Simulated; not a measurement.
# LaCu2: response to strain

LaCu2 is deformed so: equal xx and yy strain of +1 %. What stress and forces result, by LAPW, PAW and all-electron datasets made for the crystal?

Method: DFT LDA, scalar-relativistic.

### Step 1. The structure to begin with

Symmetry: P6/mmm, No. 191, hexagonal system. The conventional cell has a = 4.346 Å, b = 4.346 Å, c = 3.807 Å, α = 90.00°, β = 90.00°, γ = 120.00°. Around La (site symmetry 6/mmm) lie 12 Cu at 3.15 Å. Cu (site symmetry -6m2) is surrounded by 3 Cu at 2.51 Å.

As a file:

```cif
data_structure
_symmetry_space_group_name_H-M 'P6/mmm'
_symmetry_Int_Tables_number 191
_cell_length_a 4.3460
_cell_length_b 4.3460
_cell_length_c 3.8070
_cell_angle_alpha 90.000
_cell_angle_beta 90.000
_cell_angle_gamma 120.000
_cell_volume 62.27
loop_
_atom_site_label
_atom_site_type_symbol
_atom_site_symmetry_multiplicity
_atom_site_Wyckoff_symbol
_atom_site_fract_x
_atom_site_fract_y
_atom_site_fract_z
_atom_site_occupancy
La1 La 1 a 0.00000 0.00000 0.00000 1
Cu1 Cu 2 d 0.33333 0.66667 0.50000 1
```

The file gives the conventional cell by its symmetry; the runs use the cell typed in the input.

Atoms are numbered in the order of the input: La1, Cu2, Cu3.

### Step 2. The deformed structure

Space group P6/mmm before, P6/mmm after.

### Step 3. Full-potential LAPW

input.yaml reads:

```yaml
crystal:
  lattice:
    - [4.3894615723, 0.0, 0.0]
    - [-2.1947307862, 3.8013852305, 0.0]
    - [0.0, 0.0, 3.807]
  atoms:
    - { symbol: La, position: [0.0, 0.0, 0.0] }
    - { symbol: Cu, position: [0.3333333333, 0.6666666667, 0.5] }
    - { symbol: Cu, position: [0.6666666667, 0.3333333333, 0.5] }
kpoints:
  mp_grid: { grid: [11, 11, 11] }
  band_path:
    path:
      - [0.0, 0.0, 0.0]
      - [0.5, 0.0, 0.0]
      - [0.3333333333, 0.3333333333, 0.0]
      - [0.0, 0.0, 0.0]
      - [0.0, 0.0, 0.5]
      - [0.5, 0.0, 0.5]
      - [0.3333333333, 0.3333333333, 0.5]
      - [0.0, 0.0, 0.5]
      - [0.5, 0.0, 0.5]
    npoints: 5
scf:
  occupations: { method: fermi_dirac, width: 0.05 }
hamiltonian:
  xc: lda
  pseudopotentials: { kind: all_electron, lapw: { basis_error: 0.001 } }
output:
  forces: true
  stress: true
  eigenvalues: true
```

Launch:

```sh
$ dft run input.yaml --threads 1 --pin off --max-ram 4096MiB --backend cpu --events-out ev --progress --plain --runs-dir out
```

Standard output (excerpt; [...] marks lines left out):

```text
LAPW: plane waves up to 8.885 Å⁻¹, error target 1.0e-3 eV per atom; small_component_spin mean_spin; Cu in spheres of 1.267 Å, 19 of its electrons in bands, Dirac shells []; La in spheres of 1.267 Å, 29 of its electrons in bands, Dirac shells []
[...]
Pseudopotentials: kind: all_electron
Pseudopotential: La, LAPW, valence charge 29, Koelling and Harmon's equation, gaussian nucleus
Pseudopotential: Cu, LAPW, valence charge 19, Koelling and Harmon's equation, gaussian nucleus
Functional definition: SPW92
[...]
Crystal: 3 atoms, lattice volume = 63.524 Å³
Basis set: ecut = 300.7759337687863 eV, 731 PW (Γ), exchange–correlation at level 2
Bands: 41, of which v1, the nominal top of the filled ones, is band 34 counted from 1 (33 counted from 0)
Symmetry: 24 space group operations
Space group: P6/mmm (ITA 191), of the structure as read, at distance tolerance 4.0e-5 Å
k-points: 96 of 1331
[...]
SCF iter   1: F=—  HF=-320868.210205 eV  |F-HF|=—  |Δ(HF+E_count)|=         —  Δρ=8.10e-2  dr2=8.52e0  ethr=1.27e-2  ⟨swp⟩=2.0  Hψ=25654  notcnv=0
[...]
SCF iter  12: F=-320864.603292 eV  HF=-320864.603293 eV  |F-HF|=4.70e-8  |Δ(HF+E_count)|=   2.31e-7  Δρ=4.50e-6  dr2=2.71e-8  ethr=9.46e-10  ⟨swp⟩=2.2  Hψ=11729  notcnv=0
[...]
NSCF: frozen V_eff on 41 k-points
SCF converged after 12 iterations
Free energy (F): -320864.603292 eV
[...]
E sigma→0 (E₀):  -320864.596549 eV
Entropy (-TS):   -0.013487 eV (-4.496 meV/atom)
Fermi energy:    13.925740 eV
[...]
--- Forces (eV/Å), atoms counted from 1 ---
  atom   1  La     0.00000000     0.00000000     0.00000000
  atom   2  Cu     0.00000000    -0.00000000     0.00000000
  atom   3  Cu    -0.00000000     0.00000000     0.00000000
[...]
--- Stress (GPa, compression-positive) ---
       -8.398062      -0.000000       0.000000
       -0.000000      -8.398062       0.000000
        0.000000       0.000000      -5.237528
  P = ⅓ Tr σ = -7.3446 GPa (-73.446 kbar)
--- Band table (eV; the first three rows and the last of 96) ---
[...]
```

Run time: 60 s. Hardware: 1 thread of Intel Xeon Platinum 8488C (Sapphire Rapids), shared host; peak memory 0.72 GiB.

In short: pressure -7.34 GPa; no gap.

### Step 4. PAW on the default files

input.yaml reads:

```yaml
crystal:
  lattice:
    - [4.3894615723, 0.0, 0.0]
    - [-2.1947307862, 3.8013852305, 0.0]
    - [0.0, 0.0, 3.807]
  atoms:
    - { symbol: La, position: [0.0, 0.0, 0.0] }
    - { symbol: Cu, position: [0.3333333333, 0.6666666667, 0.5] }
    - { symbol: Cu, position: [0.6666666667, 0.3333333333, 0.5] }
kpoints:
  mp_grid: { grid: [11, 11, 11] }
scf:
  occupations: { method: fermi_dirac, width: 0.05 }
hamiltonian:
  xc: lda
  pseudopotentials: { kind: paw }
output:
  forces: true
  stress: true
  eigenvalues: true
  efg: { contact_densities: true }
  write_density: true
  write_potential: true
  elf: true
  volumetric_format: npy
```

Launch:

```sh
$ dft run input.yaml --threads 1 --pin off --max-ram 4096MiB --backend cpu --events-out ev --progress --plain --runs-dir out
```

Standard output (excerpt; [...] marks lines left out):

```text
La: output.efg is read without spin–orbit coupling, which moves field gradients at and beside such atoms by some per cent and up to a factor of two; PAW files take it under magnetization.noncollinear and magnetization.spin_orbit
[...]
Pseudopotentials: kind: paw
Pseudopotential: La, paw, valence charge 11, recommended cutoff 420 eV (normal)
Pseudopotential: Cu, paw, valence charge 19, recommended cutoff 420 eV (normal)
[... 1 set-up line as earlier in the session ...]
[...]
Crystal: 3 atoms, lattice volume = 63.524 Å³
Basis set: ecut = 420 eV, 1267 PW (Γ)
Bands: 30, of which v1, the nominal top of the filled ones, is band 25 counted from 1 (24 counted from 0)
[... 2 set-up lines as earlier in the session ...]
k-points: 96 of 1331
[...]
  atom   1  La     0.00000000     0.00000000     0.00000000
  atom   2  Cu    -0.00000000    -0.00000000     0.00000000
  atom   3  Cu     0.00000000     0.00000000     0.00000000
[...]
--- Stress (GPa, compression-positive) ---
       -8.406003      -0.000000       0.000000
       -0.000000      -8.406003       0.000000
        0.000000       0.000000      -5.253272
  P = ⅓ Tr σ = -7.3551 GPa (-73.551 kbar)
--- PAW observables at the nuclei: V_zz in 10²¹ V/m², potentials from the cell's mean, atoms counted from 1 ---
  atom   1  La V_zz =    +1.711528   η = 0.0000   by run symmetry: allowed
            electrostatic potential = -9876.643505 V   contact ρ = 2238466.307318 e/Å³
  atom   2  Cu V_zz =    +4.862070   η = 0.0000   by run symmetry: allowed
            electrostatic potential = -3758.850939 V   contact ρ = 146795.111720 e/Å³
  atom   3  Cu V_zz =    +4.862070   η = 0.0000   by run symmetry: allowed
            electrostatic potential = -3758.850939 V   contact ρ = 146795.111720 e/Å³
--- Band table (eV; the first three rows and the last of 96) ---
[...]
```

Run time: 12 s. Hardware: 1 thread of Intel Xeon Platinum 8488C (Sapphire Rapids), shared host; peak memory 0.57 GiB.

Result: pressure -7.36 GPa; no gap; Vzz La1 1.71 (η = 0.00), Cu2 4.86 (η = 0.00) (10²¹ V/m²).

Density in a lattice plane of the grid's cell (edges 4.39 and 4.39 Å, at 0.500 of the third edge), which holds Cu.

Ten even steps from '0' (0.07 e/Å³) to '9' (56.73 e/Å³):
```
000000000000000000000000
000000000000000000000000
000000000000000000000000
000000000110000000000000
000000023431000000000000
000000258841000000000000
000001489720000000000000
000001455210000000000000
000001121000000000000000
000000000000000000000000
000000000000000012110000
000000000000001255410000
000000000000002798410000
000000000000014885200000
000000000000013432000000
000000000000001100000000
000000000000000000000000
000000000000000000000000
000000000000000000000000
000000000000000000000000
```
Columns run along the first of these edges and rows up along the second, over one cell in 24 and 20 even steps from the bottom left corner. Atoms in the plane (fractional): Cu at (0.33, 0.67), Cu at (0.67, 0.33).

ELF in the same plane.

Values, 12 rows by 12 columns:
```
0.08 0.16 0.30 0.32 0.23 0.19 0.19 0.22 0.32 0.30 0.16 0.08
0.20 0.30 0.29 0.21 0.21 0.25 0.21 0.20 0.30 0.31 0.20 0.16
0.34 0.32 0.21 0.27 0.57 0.56 0.24 0.20 0.32 0.34 0.31 0.30
0.35 0.23 0.21 0.57 0.90 0.58 0.21 0.23 0.34 0.32 0.30 0.32
0.30 0.19 0.25 0.56 0.58 0.25 0.19 0.28 0.23 0.20 0.20 0.22
0.27 0.19 0.21 0.24 0.21 0.19 0.27 0.19 0.21 0.24 0.21 0.19
0.30 0.22 0.20 0.20 0.23 0.28 0.19 0.25 0.58 0.56 0.25 0.19
0.35 0.32 0.30 0.32 0.34 0.23 0.21 0.58 0.90 0.57 0.21 0.23
0.34 0.30 0.31 0.34 0.32 0.20 0.24 0.56 0.57 0.27 0.21 0.32
0.20 0.16 0.20 0.31 0.30 0.20 0.21 0.25 0.21 0.21 0.29 0.30
0.08 0.08 0.16 0.30 0.32 0.22 0.19 0.19 0.23 0.32 0.30 0.16
0.05 0.08 0.20 0.34 0.35 0.30 0.27 0.30 0.35 0.34 0.20 0.08
```
Columns run along the first of these edges and rows up along the second, over one cell in 12 and 12 even steps from the bottom left corner. Atoms in the plane (fractional): Cu at (0.33, 0.67), Cu at (0.67, 0.33).

Both are smooth fields of the valence electrons: close to the nuclei they are not physical.

### Step 5. Datasets made for this crystal

input.yaml, as its differences from that of step 4:

```diff
@@ -15,3 +15,3 @@
   xc: lda
-  pseudopotentials: { kind: paw }
+  pseudopotentials: { kind: all_electron, datasets: crystal }
 output:
@@ -21,5 +21 @@
   efg: { contact_densities: true }
-  write_density: true
-  write_potential: true
-  elf: true
-  volumetric_format: npy
```

Launch:

```sh
$ dft run input.yaml --threads 1 --pin off --max-ram 4096MiB --backend cpu --events-out ev --progress --plain --runs-dir out
```

Standard output (excerpt; [...] marks lines left out):

```text
[...]
band count auto-derived: 30 (N_el = 33.0; filled up to band 17; 21 by the electrons, moments and atoms)
La: output.efg is read without spin–orbit coupling, which moves field gradients at and beside such atoms by some per cent and up to a factor of two; PAW files take it under magnetization.noncollinear and magnetization.spin_orbit
[...]
[... 1 set-up line as earlier in the session ...]
Pseudopotential: La, paw, valence charge 11, recommended cutoff 280 eV (normal), Koelling and Harmon's equation, gaussian nucleus
Pseudopotential: Cu, paw, valence charge 11, recommended cutoff 280 eV (normal), Koelling and Harmon's equation, gaussian nucleus
[... 1 set-up line as earlier in the session ...]
[...]
Crystal: 3 atoms, lattice volume = 63.524 Å³
Basis set: ecut = 280 eV, 653 PW (Γ)
Bands: 30, of which v1, the nominal top of the filled ones, is band 17 counted from 1 (16 counted from 0)
[...]
  atom   2  Cu     0.00000000    -0.00000000     0.00000000
  atom   3  Cu    -0.00000000     0.00000000     0.00000000
[...]
--- Stress (GPa, compression-positive) ---
       -8.395874      -0.000000       0.000000
       -0.000000      -8.395874       0.000000
        0.000000       0.000000      -5.240786
  P = ⅓ Tr σ = -7.3442 GPa (-73.442 kbar)
--- PAW observables at the nuclei: V_zz in 10²¹ V/m², potentials from the cell's mean, atoms counted from 1 ---
  atom   1  La V_zz =    +1.721603   η = 0.0000   by run symmetry: allowed
            electrostatic potential = -9871.825698 V   contact ρ = 2237979.225525 e/Å³
  atom   2  Cu V_zz =    +4.909534   η = 0.0000   by run symmetry: allowed
            electrostatic potential = -3755.825250 V   contact ρ = 146864.371712 e/Å³
  atom   3  Cu V_zz =    +4.909534   η = 0.0000   by run symmetry: allowed
            electrostatic potential = -3755.825250 V   contact ρ = 146864.371712 e/Å³
--- Band table (eV; the first three rows and the last of 96) ---
[... band rows left out ...]
[...]
```

Run time: 29 s. Hardware: 1 thread of Intel Xeon Platinum 8488C (Sapphire Rapids), shared host; peak memory 0.84 GiB.

Result: pressure -7.34 GPa; no gap; Vzz La1 1.72 (η = 0.00), Cu2 4.91 (η = 0.00) (10²¹ V/m²).

### Step 6. Stress and forces compared

Stress (GPa, compression positive):

```tsv
method	xx	yy	zz	yz	xz	xy
LAPW	-8.40	-8.40	-5.24	0.00	0.00	0.00
PAW	-8.41	-8.41	-5.25	0.00	0.00	0.00
crystal datasets	-8.40	-8.40	-5.24	0.00	0.00	0.00
```

```
          method  pressure (GPa)  Vzz La1 (10²¹ V/m²)  Vzz Cu2 (10²¹ V/m²)  SCF cycles, all passes
            LAPW           -7.34                    –                    –                      12
             PAW           -7.36                 1.71                 4.86                       8
crystal datasets           -7.34                 1.72                 4.91                      12
```

### Step 7. Results

| quantity | value |
| --- | --- |
| pressure | LAPW -7.34, PAW -7.36, crystal datasets -7.34 GPa |
| largest shear or deviatoric stress (LAPW) | 2.11 GPa |

What this shows: The largest part of the stress beyond the pressure is 2.11 GPa in size, in the zz component; the atoms are carried along and not relaxed. No run of the undeformed cell stands beside it, so the pressure holds what the given cell had before the change. PAW: stress within 0.02 GPa of LAPW. Crystal datasets: stress within 0.01 GPa of LAPW. Spin-orbit coupling is left out, though the cell holds La; in elements this heavy it can shift bands and gaps by tenths of an eV.
